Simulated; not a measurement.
# The cluster W2S4− (doublet): inputs that go wrong

Aim: try 2 inputs for the cluster W2S4− (doublet) as typed, read how each ends, and find what has to change.

Method: the settings change from run to run; program: unnamed code, Gaussian basis.

1 further run of the same task is left out (set aside as unsound or not needed). Runs told in other sessions of the task aren't counted.

## Step 1: The molecule

An earlier PBE-D4/def2-SVPD relaxation fixed the geometry. W takes a core potential in def2 sets; no spin-orbit term is included.

6 atoms, charge -1, spin multiplicity 2.

Atoms are counted from 1 here; the program's logs count them from 0.

Bond lengths: W1–S3 2.199 Å, W1–S4 2.378 Å, W1–S6 2.409 Å, W2–S4 2.378 Å, W2–S5 2.200 Å, W2–S6 2.412 Å. Angles: S3–W1–S4 120.3°, S3–W1–S6 132.4°, S4–W1–S6 99.8°, S4–W2–S5 120.2°, S4–W2–S6 99.8°, S5–W2–S6 132.6°, W1–S4–W2 59.0°, W1–S6–W2 58.2°.

## Step 2: Attempt 1

in.yaml

```yaml
crystal:
  periodic: [false, false, false]
  atoms:
    - {symbol: W, position_ang: [1.177390, -0.294229, -0.069731]}
    - {symbol: W, position_ang: [-0.853679, 0.860657, 0.107205]}
    - {symbol: S, position_ang: [1.042532, -2.450902, -0.479342]}
    - {symbol: S, position_ang: [0.501944, 0.571418, 2.039292]}
    - {symbol: S, position_ang: [-2.682064, -0.334866, -0.149719]}
    - {symbol: S, position_ang: [0.813878, 1.647931, -1.447706]}
basis:
  gaussian: {orbitals: def2-SVP, fitting: {mean_field: cc-pVTZ-jkfit}, final_grid: {core_spheres: 5, valence_spheres: 4, degree: 11}}
magnetization: {spin_polarized: true, initial_magnetization: 0}
hamiltonian: {xc: {name: r2SCANh}, dispersion: d3bjatm}
scf: {omitted_lower_state_checks: [starts]}
```

Launch:

```sh
dft run in.yaml --threads 4 --pin off --events-out ev --progress --plain --max-ram 4787MiB
```

What it wrote:

```text
Functional definition: r2SCANh
  name "r2SCANh"
  cite "Bursch, Neugebauer, Ehlert & Grimme, J. Chem. Phys. 156, 134105 (2022) doi:10.1063/5.0086040"
  cite "Furness, Kaplan, Ning, Perdew & Sun, J. Phys. Chem. Lett. 11, 8208 (2020) doi:10.1021/acs.jpclett.0c02405"
  cite "Furness, Kaplan, Ning, Perdew & Sun, J. Phys. Chem. Lett. 11, 9248 (2020) doi:10.1021/acs.jpclett.0c03077"
  parent r2scan
  parameter a = 0.1
  parameter k0 = 0.174
  parameter k1 = 0.065
  parameter a1 = 4.9479
  exchange = (1 - a)*r2scan_x(k0 = k0, k1 = k1, a1 = a1) + a*exact_x
  correlation = r2scan_c
these checks for a lower state are left out or cut short: starts
Error: <dir> the basis set cc-pVTZ-JKFIT has no functions for W
```

It took 0.3 s on 4 threads of Arm Neoverse V1, shared host.

What is wrong: The program refused the input. The fitting set named has no entry for an element of this molecule. Cure: leave the fitting key out, or name a set that covers all elements and suits the basis. The input also asks for charge 0 and multiplicity 1, not those of the species named; set them back first.

## Step 3: Attempt 2

in.yaml

```yaml
crystal:
  periodic: [false, false, false]
  atoms:
    - {symbol: W, position_ang: [2.224945, -0.556012, -0.131772]}
    - {symbol: W, position_ang: [-1.613221, 1.626407, 0.202588]}
    - {symbol: S, position_ang: [1.970100, -4.631535, -0.905825]}
    - {symbol: S, position_ang: [0.948537, 1.079825, 3.853704]}
    - {symbol: S, position_ang: [-5.068369, -0.632805, -0.282927]}
    - {symbol: S, position_ang: [1.538007, 3.114140, -2.735768]}
basis:
  gaussian: {orbitals: def2-mTZVPP}
total_charge: -1
magnetization: {spin_polarized: true, initial_magnetization: 1}
hamiltonian: {xc: {name: r2SCANh}, dispersion: d4}
output: {forces: true}
```

Same command.

What it wrote:

```text
Functional definition: r2SCANh
  name "r2SCANh"
  cite "Bursch, Neugebauer, Ehlert & Grimme, J. Chem. Phys. 156, 134105 (2022) doi:10.1063/5.0086040"
  cite "Furness, Kaplan, Ning, Perdew & Sun, J. Phys. Chem. Lett. 11, 8208 (2020) doi:10.1021/acs.jpclett.0c02405"
  cite "Furness, Kaplan, Ning, Perdew & Sun, J. Phys. Chem. Lett. 11, 9248 (2020) doi:10.1021/acs.jpclett.0c03077"
  parent r2scan
  parameter a = 0.1
  parameter k0 = 0.174
  parameter k1 = 0.065
  parameter a1 = 4.9479
  exchange = (1 - a)*r2scan_x(k0 = k0, k1 = k1, a1 = a1) + a*exact_x
  correlation = r2scan_c
1784 factors; integrals over basis functions are off by at most 1.8e-4 eV
mean field evaluation 1: about -46841.4560 eV, gradient 7.6e1 eV
mean field evaluation 2: about -44823.9333 eV, gradient 4.2e2 eV
mean field evaluation 4: about -45258.9373 eV, gradient 4.0e2 eV
mean field evaluation 8: about -46963.9040 eV, gradient 4.3e0 eV
mean field evaluation 16: about -46975.6666 eV, gradient 1.9e-1 eV
mean field evaluation 32: about -46975.7297 eV, gradient 8.2e-2 eV
Error: SIGTERM received: run cancelled behind 41 evaluations of the mean field
```

Run time: 91 s. Hardware: 4 threads of Arm Neoverse V1, shared host.

What is wrong: The run hit its time limit. The coordinates are in bohr but typed as ångström. The shortest distance is 4.16 Å (W1–S3), against 2.20 Å in the relaxed molecule. To mend it, take the coordinates from the file in ångström.

## Step 4: Summary

```
attempt                level    ended                                                               cause   time
      1     r2SCANh/def2-SVP  refused  the fitting set named has no entry for an element of this molecule  0.3 s
      2  r2SCANh/def2-mTZVPP  timeout                   the coordinates are in bohr but typed as ångström   91 s
```

In words: 1 refused, 1 timeout. A refusal costs next to no computing time.
